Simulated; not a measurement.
# SiGe: Mg on a Ge site, part 2 of 4

Aim: put Mg on a Ge site into a supercell of SiGe (P6_3mc host), relax it, and see where its spin, its levels and any extra charge sit.

DFT PBE, scalar-relativistic, plane waves, PAW.

## (3) Relaxing the defect cell

Atoms within 3.2 Å of the site are nudged at random by about 0.03 Å, and the nearest get small starting moments, so that symmetry and spin can break.

Changes to input.yaml since step 2:

```diff
@@ -6,3 +6,3 @@
   atoms:
-    - { symbol: Si, position: [0.60397, 0.270637, 0.0] }
+    - { symbol: Si, position: [0.6081646834, 0.2672985297, 0.0008197657], spin: 0.5 }
     - { symbol: Si, position: [0.10397, 0.770637, 0.0] }
@@ -19,4 +19,4 @@
     - { symbol: Si, position: [0.020637, 0.35397, 0.0] }
-    - { symbol: Si, position: [0.520637, 0.85397, 0.0] }
-    - { symbol: Si, position: [0.35397, 0.187303, 0.166667] }
+    - { symbol: Si, position: [0.5182444527, 0.8549900547, 0.0025340604], spin: 0.5 }
+    - { symbol: Si, position: [0.3531154808, 0.1900220778, 0.1672226993], spin: 0.5 }
     - { symbol: Si, position: [0.85397, 0.687303, 0.166667] }
@@ -29,4 +29,4 @@
     - { symbol: Si, position: [0.687304, 0.520637, 0.833333] }
-    - { symbol: Si, position: [0.187304, 0.020637, 0.833333] }
-    - { symbol: Ge, position: [0.416863, 0.083529, 0.0] }
+    - { symbol: Si, position: [0.187490386, 0.0188078381, 0.8352402834], spin: 0.5 }
+    - { symbol: Mg, position: [0.4171831652, 0.0858472706, -0.0011336489], spin: 0.5 }
     - { symbol: Ge, position: [0.916863, 0.583529, 0.0] }
@@ -54,2 +54,4 @@
     - { symbol: Ge, position: [0.000196, 0.83353, 0.833333] }
+magnetization:
+  spin_polarized: true
 basis:
@@ -67,5 +69,10 @@
   stress: false
-  eigenvalues: true
+  eigenvalues: false
   bader: false
-  write_density: true
+  write_density: false
   volumetric_format: npy
+  populations: true
+relax:
+  adjacent_minimum: "off"
+  max_steps: 30
+  f_tol: 0.05
```

Started as:

```console
$ dft run input.yaml --threads 8 --pin off --max-ram 16384MiB --backend cpu --events-out ev --progress --plain --runs-dir out
```

Log:

```text
settings of this run that can trade accuracy for cost: output.eigenvalues: false. Do not mix this run's numbers with those of runs without the same settings; the input reference describes each key
Warning: RAYON_NUM_THREADS=8 ignored (pool sized by the plan → 8); use --threads N
Engine: dft, aarch64-unknown-linux-gnu
Pseudopotentials: kind: paw
Pseudopotential: Si, paw, valence charge 4, recommended cutoff 420 eV (normal), Si.paw
Pseudopotential: Mg, paw, valence charge 10, recommended cutoff 420 eV (normal), Mg.paw
Pseudopotential: Ge, paw, valence charge 14, recommended cutoff 420 eV (normal), Ge.paw
Functional definition: PBE
  parameter kappa = 0.804
  parameter beta = 0.06672455060314922
  exchange = pbe_x(kappa = kappa, mu = beta*pi^2/3)
  correlation = pbe_c(beta = beta)
Crystal: 48 atoms, lattice volume = 1021.985 Å³
Basis set: ecut = 420 eV, 20009 PW (Γ), exchange–correlation on 128×128×180 points (8 copies of the dense FFT grid, shifted against one another)
Bands: 264, of which v1, the nominal top of the filled ones, is band 214 counted from 1 (213 counted from 0)
Symmetry: 1 space group operations
Space group: P1 (ITA 1), of the structure as read, at distance tolerance 1.0e-4 Å
Magnetic group: BNS 1.1 (UNI 1), of the structure as read, at distance tolerance 1.0e-4 Å
k-points: 8
Non-local potential: Si, projectors of the file, l = 0: 2, l = 1: 2, l = 2: 2
Non-local potential: Mg, projectors of the file, l = 0: 3, l = 1: 2, l = 2: 1
Non-local potential: Ge, projectors of the file, l = 0: 2, l = 1: 2, l = 2: 3, l = 3: 1
PAW form: soft (Blöchl's): semilocal exchange-correlation on the pseudo side does not see the compensation charge
PAW one-centre angular grid: Si, 110 points (default); XC on 64 Gauss nodes
PAW one-centre angular grid: Mg, 110 points (default); XC on 64 Gauss nodes
PAW one-centre angular grid: Ge, 590 points (default); XC on 64 Gauss nodes
Initial density: superposition of atomic densities (chi_scale 0.1, normalization cell, long waves kept (reshape's long-wave potential 0.17 eV rms))
Starting moments: Σ|m| = 2.5 μB on 5 of 48 sites
Initial wavefunctions: pseudopotential atomic-orbital guess
Functional: x = pbe(κ = 0.804, μ = 0.2195149727645171), c = pbe(β = 0.06672455060314922)
SCF iter   1: F=—  HF=-115966.864394 eV  |F-HF|=—  |Δ(HF+E_count)|=         —  Δρ=2.28e-2 (↑2.01e-2 ↓2.28e-2)  dr2=2.36e1  dr2_m=5.97e-1  M=0.368 μB ∫|m|=0.635 μB  β_m=0.30  ethr=3.10e-3  ⟨swp⟩=6.0  Hψ=17261  notcnv=0  defer=71
preconditioner: auto → Kerker (q_TF=auto, 2.360 Å⁻¹)  [metal: Δε(μ)=0.018 eV  Ē_g=18.284 eV  σ=0.050 eV  W_gap=0.20  n_scr=220 (ndim 8)  ℏωp=23.8 eV  f_vac=0.000  D(μ)=8.55/eV (n_scr^D=32)]
spin=Collinear: Kerker preconditioning applied to the charge; magnetization (m = ρ↑ − ρ↓) channel mixes plain (no charge-response kernel on spin).
SCF iter   2: F=—  HF=-115965.636886 eV  |F-HF|=—  |Δ(HF+E_count)|=    1.23e0  Δρ=1.75e-2 (↑1.57e-2 ↓1.75e-2)  dr2=1.58e1  dr2_m=2.98e-1  M=0.357 μB ∫|m|=0.526 μB  β_m=0.30  ethr=3.10e-3  ⟨swp⟩=1.1  Hψ=4867  notcnv=0  defer=174
SCF iter   3: F=—  HF=-115963.245362 eV  |F-HF|=—  |Δ(HF+E_count)|=    2.39e0  Δρ=5.91e-3 (↑5.91e-3 ↓4.96e-3)  dr2=9.35e-1  dr2_m=1.40e-1  M=0.753 μB ∫|m|=0.806 μB  β_m=0.30  ethr=3.10e-3  ⟨swp⟩=3.1  Hψ=7188  notcnv=0  defer=174
SCF iter   4: F=—  HF=-115963.159093 eV  |F-HF|=—  |Δ(HF+E_count)|=   8.63e-2  Δρ=3.74e-3 (↑3.74e-3 ↓3.57e-3)  dr2=5.31e-1  dr2_m=7.15e-2  M=0.714 μB ∫|m|=0.759 μB  β_m=0.30  ethr=2.19e-4  ⟨swp⟩=2.0  Hψ=8407  notcnv=0  defer=681
SCF iter   5: F=—  HF=-115963.216244 eV  |F-HF|=—  |Δ(HF+E_count)|=   5.72e-2  Δρ=2.67e-3 (↑2.15e-3 ↓2.67e-3)  dr2=1.43e-1  dr2_m=3.65e-2  M=0.665 μB ∫|m|=0.708 μB  β_m=0.30  ethr=1.24e-4  ⟨swp⟩=2.0  Hψ=7086  notcnv=0  defer=681
SCF iter   6: F=—  HF=-115963.246938 eV  |F-HF|=—  |Δ(HF+E_count)|=   3.07e-2  Δρ=1.60e-3 (↑1.47e-3 ↓1.60e-3)  dr2=2.65e-2  dr2_m=1.86e-2  M=0.661 μB ∫|m|=0.698 μB  β_m=0.30  ethr=3.34e-5  ⟨swp⟩=2.0  Hψ=7086  notcnv=0  defer=681
SCF iter   7: F=—  HF=-115963.247861 eV  |F-HF|=—  |Δ(HF+E_count)|=   9.23e-4  Δρ=1.10e-3 (↑1.10e-3 ↓1.03e-3)  dr2=1.08e-2  dr2_m=9.54e-3  M=0.663 μB ∫|m|=0.695 μB  β_m=0.30  ethr=6.19e-6  ⟨swp⟩=2.0  Hψ=7597  notcnv=0  defer=681
Mixer restart at iter 7: flushing history
spin-set hold released at iteration 7 (site moments contracting): the magnetisation degrees of freedom join the quasi-Newton model from the next iteration; the mixer history was flushed
SCF iter   8: F=—  HF=-115963.248787 eV  |F-HF|=—  |Δ(HF+E_count)|=   9.26e-4  Δρ=7.80e-4 (↑7.80e-4 ↓7.46e-4)  dr2=8.27e-3  dr2_m=4.93e-3  M=0.663 μB ∫|m|=0.692 μB  β_m=0.58  ethr=2.52e-6  ⟨swp⟩=2.8  Hψ=7008  notcnv=0  defer=681
SCF iter   9: F=—  HF=-115963.252647 eV  |F-HF|=—  |Δ(HF+E_count)|=   3.86e-3  Δρ=1.70e-4 (↑1.65e-4 ↓1.70e-4)  dr2=3.12e-3  dr2_m=1.62e-4  M=0.670 μB ∫|m|=0.695 μB  β_m=0.61  ethr=1.93e-6  ⟨swp⟩=2.0  Hψ=5947  notcnv=0  defer=681
SCF iter  10: F=—  HF=-115963.253115 eV  |F-HF|=—  |Δ(HF+E_count)|=   4.68e-4  Δρ=7.85e-5 (↑7.33e-5 ↓7.85e-5)  dr2=1.54e-3  dr2_m=2.14e-5  M=0.676 μB ∫|m|=0.702 μB  β_m=0.80  ethr=7.28e-7  ⟨swp⟩=2.0  Hψ=4552  notcnv=0  defer=681
SCF iter  11: F=—  HF=-115963.253158 eV  |F-HF|=—  |Δ(HF+E_count)|=   4.32e-5  Δρ=3.13e-5 (↑3.13e-5 ↓2.99e-5)  dr2=9.94e-5  dr2_m=5.46e-6  M=0.691 μB ∫|m|=0.720 μB  β_m=0.90  ethr=3.60e-7  ⟨swp⟩=2.0  Hψ=5009  notcnv=0  defer=681
SCF iter  12: F=—  HF=-115963.253174 eV  |F-HF|=—  |Δ(HF+E_count)|=   1.62e-5  Δρ=1.21e-5 (↑1.02e-5 ↓1.21e-5)  dr2=9.94e-6  dr2_m=4.81e-7  M=0.693 μB ∫|m|=0.721 μB  β_m=0.95  ethr=1.46e-8  ⟨swp⟩=3.1  Hψ=11135  notcnv=0
SCF iter  13: F=-115963.253176 eV  HF=-115963.253177 eV  |F-HF|=4.93e-7  |Δ(HF+E_count)|=   2.63e-6  Δρ=4.23e-6 (↑3.11e-6 ↓4.23e-6)  dr2=1.18e-6  dr2_m=3.80e-8  M=0.692 μB ∫|m|=0.721 μB  ethr=2.32e-9  ⟨swp⟩=3.0  Hψ=11134  notcnv=0
SCF 1 converged in 13 iterations: F = -115963.253176 eV  dr2 = 1.18e-6
relax step   1: F+E_penalty+E_count = -115963.25317649 eV  Δ(F+E_penalty+E_count) = +0.000e0 eV  max|allowed force component| = 1.427e0 eV/Å  Δτ_max = 0.0000 Å  (13 SCF iters, dr2 threshold 6.25e-5 eV, accepted)
[... 14 lines left out ...]
relax step   2: F+E_penalty+E_count = -115963.56964230 eV  Δ(F+E_penalty+E_count) = -3.165e-1 eV  max|allowed force component| = 3.932e-1 eV/Å  Δτ_max = 0.1116 Å  (5 SCF iters, dr2 threshold 1.00e-4 eV, accepted)
[... 10 lines left out ...]
relax step   3: F+E_penalty+E_count = -115963.59278040 eV  Δ(F+E_penalty+E_count) = -2.314e-2 eV  max|allowed force component| = 9.208e-2 eV/Å  Δτ_max = 0.0675 Å  (7 SCF iters, dr2 threshold 9.66e-6 eV, accepted)
[... 10 lines left out ...]
relax step   4: F+E_penalty+E_count = -115963.59613175 eV  Δ(F+E_penalty+E_count) = -3.351e-3 eV  max|allowed force component| = 1.946e-2 eV/Å  Δτ_max = 0.0185 Å  (7 SCF iters, accepted)
SCF converged after 7 iterations
Magnetization: 0.8678 μB (214.4339 up, 213.5661 down)
Absolute magnetization: 0.9044 μB (∫|ρ↑−ρ↓|, with the PAW one-centre terms)
Spin contamination: 0.0165 ħ² per cell (⟨S²⟩ above its minimum at these occupations)
Per-site moments (μB) at R_I (Å): [(0.006716596328636496, 0.9803284710830845), (0.010739459842219298, 0.99496749166258), (0.0036240851535395175, 0.9859203299115562), (0.0023320724811630197, 0.9858101898586985), (0.005421990372839326, 0.9863349397498716), (0.001704781307955274, 0.9891266689784886), (0.0006462790296926953, 0.988222430009697), (0.000651264223080686, 0.9881988745101088), (0.005414387538082655, 0.9863442488917035), (0.001712093359461637, 0.9890965061551364), (0.002338132300004546, 0.9859280842957571), (0.003622400693817053, 0.9857974774137592), (0.0028870316109252127, 0.9879727993028864), (0.025333758698997427, 0.9787241810934783), (0.06406426830496346, 0.9789341544260298), (0.00843248034974326, 0.9812690811039231), (0.003068377377392979, 0.9892615113263546), (0.011192211449612495, 0.9823700923330794), (0.012830840806203232, 0.982628722825776), (0.012716764242450189, 0.9824854537797084), (0.0030932070280412028, 0.9892449646467432), (0.011239750663197098, 0.9824033141235233), (0.008460488408440693, 0.9813755452527173), (0.06442060664197362, 0.978816618084666), (0.03014036130965672, 1.0332062206081587), (0.002021946731667466, 0.9913711887445198), (0.005155997639493236, 0.9787241810934783), (0.0054647964897404045, 0.9789341544260298), (0.009103560301597605, 0.9812690811039231), (0.009357919440061722, 0.9811959572658704), (0.0025302641882488223, 0.986758554712293), (0.0025319145513000335, 0.9868774941055813), (0.009100389985167007, 0.9813755452527173), (0.009371186940119352, 0.9811931213825067), (0.005424567666164568, 0.978816618084666), (0.0052108874109103994, 0.9788383279157186), (0.0019232454711579016, 0.9804094675971402), (0.0018798728200113285, 0.9813708495041901), (0.004246824984524042, 0.9805961502784141), (0.00320065781505139, 0.9803284710830845), (0.0006627758520284952, 0.9880260414161282), (0.00042443200064805114, 0.9881988745101088), (0.0011583725596388192, 0.9885896712169248), (0.0011637050124354582, 0.9886171014754047), (0.0006536598235305204, 0.9880457913294831), (0.00041958283610385786, 0.988222430009697), (0.0032038312964475625, 0.9806131186171811), (0.0042138372111089175, 0.9804323821711352)]
Free energy (F): -115963.596132 eV
Harris-Foulkes:  -115963.596132 eV  (|F-HF|=5.31e-8)
Internal energy: -115963.586964 eV  (E = F + TS)
E sigma→0 (E₀):  -115963.591548 eV
Entropy (-TS):   -0.009168 eV (-0.191 meV/atom)
Fermi energy:    7.252516 eV
--- Per-component energies (eV) ---
  E_band       = -3846.418224
  E_kinetic    = 3610.070976
  E_local      = -62951.193965  (includes V_loc(G=0)·N_el)
  E_nonlocal   = 10358.624433
  E_hartree    = 27544.427099
  E_xc         = -3093.146298
  E_vxc        = -2647.844498  (∫ρ·V_xc dr)
  E_paw        = -59065.638256  (= ΣΔE_a)
  E_vpaw       = -7304.938096  (= ΣTr[D̂ρ^β])
  E_aug_tail   = 0.007542  (compensation charges beyond the density's cutoff)
  E_ewald      = -32366.738495
  E_smearing   = -0.009168  (= −TS)
  E_closure    = 0.000000  (closes the sum)
  Σ components = -115963.596132   (vs F -115963.596132, Δ=0.00e0)
--- Forces (eV/Å), atoms counted from 1 ---
  atom   1  Si     0.00068187    -0.00688136    -0.01214508
  atom   2  Si     0.00025539    -0.00123422    -0.01946414
  atom   3  Si    -0.00533562    -0.00023245    -0.00132288
  atom   4  Si     0.00196587    -0.00458828    -0.00312009
  atom   5  Si    -0.00649923    -0.00306731     0.00079494
  atom   6  Si    -0.00005253     0.00215222     0.00082164
  atom   7  Si     0.00085953    -0.00065806    -0.00080700
  atom   8  Si     0.00025696     0.00266021    -0.00225185
  atom   9  Si    -0.00014912     0.00505656    -0.00221539
  atom  10  Si     0.00225425    -0.00105311    -0.00334082
  atom  11  Si     0.00431656    -0.00042925    -0.00635448
  atom  12  Si     0.00147140     0.00237582    -0.00118517
  atom  13  Si     0.00438516    -0.00342423     0.00705983
  atom  14  Si    -0.00110739    -0.00076047     0.00107556
  atom  15  Si    -0.00030311    -0.00478521    -0.00041605
  atom  16  Si     0.00499449    -0.00050621     0.00122680
  atom  17  Si    -0.00232528     0.00980710     0.00167547
  atom  18  Si    -0.00499727     0.00126832     0.00140035
  atom  19  Si     0.00222404    -0.00159821    -0.00470263
  atom  20  Si    -0.00140116    -0.00356311    -0.00347420
  atom  21  Si    -0.00846917    -0.00530474     0.00446923
  atom  22  Si    -0.00443971     0.00240351    -0.00020055
  atom  23  Si     0.00308797    -0.00042633     0.00117409
  atom  24  Si     0.00447629    -0.00073073    -0.00066179
  atom  25  Mg    -0.00117215     0.01230036     0.01793834
  atom  26  Ge    -0.00204358     0.00190428    -0.00527175
  atom  27  Ge     0.00571658    -0.00094536     0.00186583
  atom  28  Ge    -0.00186902    -0.00184840    -0.00103405
  atom  29  Ge     0.00387846     0.00458350     0.00348529
  atom  30  Ge    -0.00394529     0.00138075     0.00180490
  atom  31  Ge     0.00372507     0.00383561    -0.00308881
  atom  32  Ge     0.00057195    -0.00302913    -0.00086208
  atom  33  Ge    -0.00164771    -0.00162306     0.00347149
  atom  34  Ge    -0.00031947     0.00426080     0.00102450
  atom  35  Ge    -0.00317655     0.00377068     0.00121902
  atom  36  Ge    -0.00004901    -0.00373869     0.00037916
  atom  37  Ge     0.00259374    -0.00121595     0.00589321
  atom  38  Ge     0.00423382    -0.00481859     0.00243115
  atom  39  Ge     0.00073341     0.00041557     0.00319591
  atom  40  Ge    -0.00275142     0.00196177    -0.00143612
  atom  41  Ge     0.00049851    -0.00313042     0.00630905
  atom  42  Ge     0.00021505     0.00168342    -0.00153291
  atom  43  Ge     0.00055143    -0.00029507    -0.00006185
  atom  44  Ge    -0.00152188    -0.00001884    -0.00186843
  atom  45  Ge     0.00551826    -0.00075181     0.00451081
  atom  46  Ge    -0.00098695    -0.00158508    -0.00020461
  atom  47  Ge    -0.00264107     0.00298271    -0.00083048
  atom  48  Ge    -0.00226493    -0.00254772     0.00464783
  max |Σ_I F_I| component: 2.12e-5 eV/Å
--- Relaxed structure (4 steps of the walk, 4 accepted, 0 SCFs on fresh bases) ---
  F+E_penalty+E_count = -115963.59613175 eV   max|allowed force component| = 1.946e-2 eV/Å
  atoms:
    - { symbol: Si, position: [0.6108372187609332, 0.27691944930622614, 0.00025709034066695446] }
    - { symbol: Si, position: [0.1058214788479877, 0.7717570767502129, 0.00020384925594324477] }
    - { symbol: Si, position: [0.9343016563853288, 0.10421945015653905, 0.16563205949439613] }
    - { symbol: Si, position: [0.4395512851444161, 0.6023870138245921, 0.16822436645825917] }
    - { symbol: Si, position: [0.2712840468098978, 0.9364374703002252, 0.33490445731717017] }
    - { symbol: Si, position: [0.7696962203701336, 0.4377370033072725, 0.33233242910330446] }
    - { symbol: Si, position: [0.6040152058130366, 0.7705086460002533, 0.5001007224882464] }
    - { symbol: Si, position: [0.10395150500205994, 0.2705602006076995, 0.5001481689371394] }
    - { symbol: Si, position: [0.9366193985442129, 0.6016496073611961, 0.6654080743875106] }
    - { symbol: Si, position: [0.43763619587192637, 0.10556110972358615, 0.667927400019162] }
    - { symbol: Si, position: [0.27162599721638775, 0.4343715654014366, 0.8321492778617735] }
    - { symbol: Si, position: [0.7687898687637283, 0.9386780714718755, 0.834678032743061] }
    - { symbol: Si, position: [0.02560322361289516, 0.3554776719138714, 0.00016179503367919068] }
    - { symbol: Si, position: [0.5228726090342939, 0.8401693231075615, 0.00021967286507042216] }
    - { symbol: Si, position: [0.347825675145925, 0.1906507680653585, 0.17541850371279452] }
    - { symbol: Si, position: [0.8586658000590277, 0.6903678613805749, 0.1686413685507869] }
    - { symbol: Si, position: [0.6871074507762925, 0.02110194180472663, 0.33307327945111737] }
    - { symbol: Si, position: [0.18597820230256443, 0.5213729679867739, 0.3348029895099024] }
    - { symbol: Si, position: [0.01966630295704777, 0.8536716263530881, 0.4990710974940432] }
    - { symbol: Si, position: [0.5205157334975641, 0.3547050179568772, 0.5009744936177605] }
    - { symbol: Si, position: [0.3541899569675265, 0.6880945764105219, 0.6671958840054827] }
    - { symbol: Si, position: [0.8512360905663795, 0.18673860947023116, 0.6653862795991304] }
    - { symbol: Si, position: [0.6899867475022089, 0.5217544727092579, 0.8313717888652389] }
    - { symbol: Si, position: [0.17169476123484112, 0.015159321583198937, 0.8241547438789463] }
    - { symbol: Mg, position: [0.41578286507991896, 0.08293716091143846, -0.0004985911603941073] }
    - { symbol: Ge, position: [0.9182572782252372, 0.5846828975833354, 5.169534886953486e-6] }
    - { symbol: Ge, position: [0.7504303128097044, 0.9159386433718192, 0.16652157539907228] }
    - { symbol: Ge, position: [0.2512308462405248, 0.41927375499540076, 0.16964257291630905] }
    - { symbol: Ge, position: [0.08530192213044774, 0.7507466172943528, 0.33476903493698756] }
    - { symbol: Ge, position: [0.5836467254048765, 0.25164004409340013, 0.33445505088504895] }
    - { symbol: Ge, position: [0.4169127738453503, 0.5836978136612189, 0.5001274388771942] }
    - { symbol: Ge, position: [0.9168992429287652, 0.08358105026194959, 0.5000830989167412] }
    - { symbol: Ge, position: [0.7504727517736745, 0.4160424007067903, 0.6652084629024908] }
    - { symbol: Ge, position: [0.24933369611381956, 0.9171750260283114, 0.665540504243147] }
    - { symbol: Ge, position: [0.08156537266455555, 0.24998995143442354, 0.830600013944852] }
    - { symbol: Ge, position: [0.5839733567205396, 0.7496126717849715, 0.8338270914296615] }
    - { symbol: Ge, position: [0.8372618307711828, 0.17138865926713504, 0.00014739541644648302] }
    - { symbol: Ge, position: [0.33362583373881005, 0.6607365279392787, 0.0002015362703420981] }
    - { symbol: Ge, position: [0.16395354644857593, 0.00017901758785532004, 0.16935919236237318] }
    - { symbol: Ge, position: [0.6713217180165199, 0.5034850004272624, 0.1661446829348589] }
    - { symbol: Ge, position: [0.5008795042285874, 0.8337411313160998, 0.33332961884590395] }
    - { symbol: Ge, position: [-0.0006748663499223555, 0.33307278075543617, 0.3333974466174937] }
    - { symbol: Ge, position: [0.8337045550880792, 0.666943267790254, 0.49971042948958566] }
    - { symbol: Ge, position: [0.3340717377511279, 0.1674619064769448, 0.5005871255931708] }
    - { symbol: Ge, position: [0.16778279122368836, 0.5004961645375345, 0.6669942660382102] }
    - { symbol: Ge, position: [0.6661525485047473, -0.00025690514352133087, 0.6668818954298046] }
    - { symbol: Ge, position: [0.5054199031672882, 0.3374030550468473, 0.8342235461562876] }
    - { symbol: Ge, position: [-0.005336709612712876, 0.8308583098183054, 0.8309867769289416] }
--- Löwdin populations: 48 sites ---
  site symbol       q [e]    m [muB]
     0     Si      4.3328     0.0143
     1     Si      3.8850     0.0206
     2     Si      3.8820     0.0076
     3     Si      3.8815     0.0045
     4     Si      3.8859     0.0110
     5     Si      3.8828     0.0028
     6     Si      3.8871     0.0012
     7     Si      3.8870     0.0012
     8     Si      3.8858     0.0110
     9     Si      3.8829     0.0028
    10     Si      3.8815     0.0045
    11     Si      3.8821     0.0075
    12     Si      3.8844     0.0049
    13     Si      4.3024     0.0694
    14     Si      4.2773     0.1885
    15     Si      3.8851     0.0179
    16     Si      3.8835     0.0053
    17     Si      3.8856     0.0232
    18     Si      3.8830     0.0260
    19     Si      3.8831     0.0258
    20     Si      3.8836     0.0054
    21     Si      3.8854     0.0233
    22     Si      3.8853     0.0179
    23     Si      4.2783     0.1896
    24     Mg      8.6531    -0.0004
    25     Ge     14.0500     0.0039
    26     Ge     14.0360     0.0096
    27     Ge     14.0367     0.0066
    28     Ge     14.0606     0.0203
    29     Ge     14.0364     0.0141
    30     Ge     14.0489     0.0053
    31     Ge     14.0489     0.0054
    32     Ge     14.0606     0.0203
    33     Ge     14.0367     0.0141
    34     Ge     14.0367     0.0065
    35     Ge     14.0363     0.0097
    36     Ge     14.0354     0.0037
    37     Ge     14.0339     0.0020
    38     Ge     14.0340     0.0038
    39     Ge     14.0345     0.0069
    40     Ge     14.0469     0.0014
    41     Ge     14.0465     0.0006
    42     Ge     14.0468     0.0023
    43     Ge     14.0467     0.0023
    44     Ge     14.0469     0.0014
    45     Ge     14.0465     0.0006
    46     Ge     14.0347     0.0069
    47     Ge     14.0339     0.0037
  spilling = 0.003502 (of n_electrons = 428.000000)
settings of this run that can trade accuracy for cost: output.eigenvalues: false. Do not mix this run's numbers with those of runs without the same settings; the input reference describes each key
```

Wall time 3.2 min (8 threads of Arm Neoverse V1, shared host); peak memory 10 GiB.

```tsv
step	energy from step 1 (eV)	largest force component (eV/Å)
1	0.000	1.427
2	-0.316	0.393
3	-0.340	0.092
4	-0.343	0.019
```

[end of part 2 of 4]
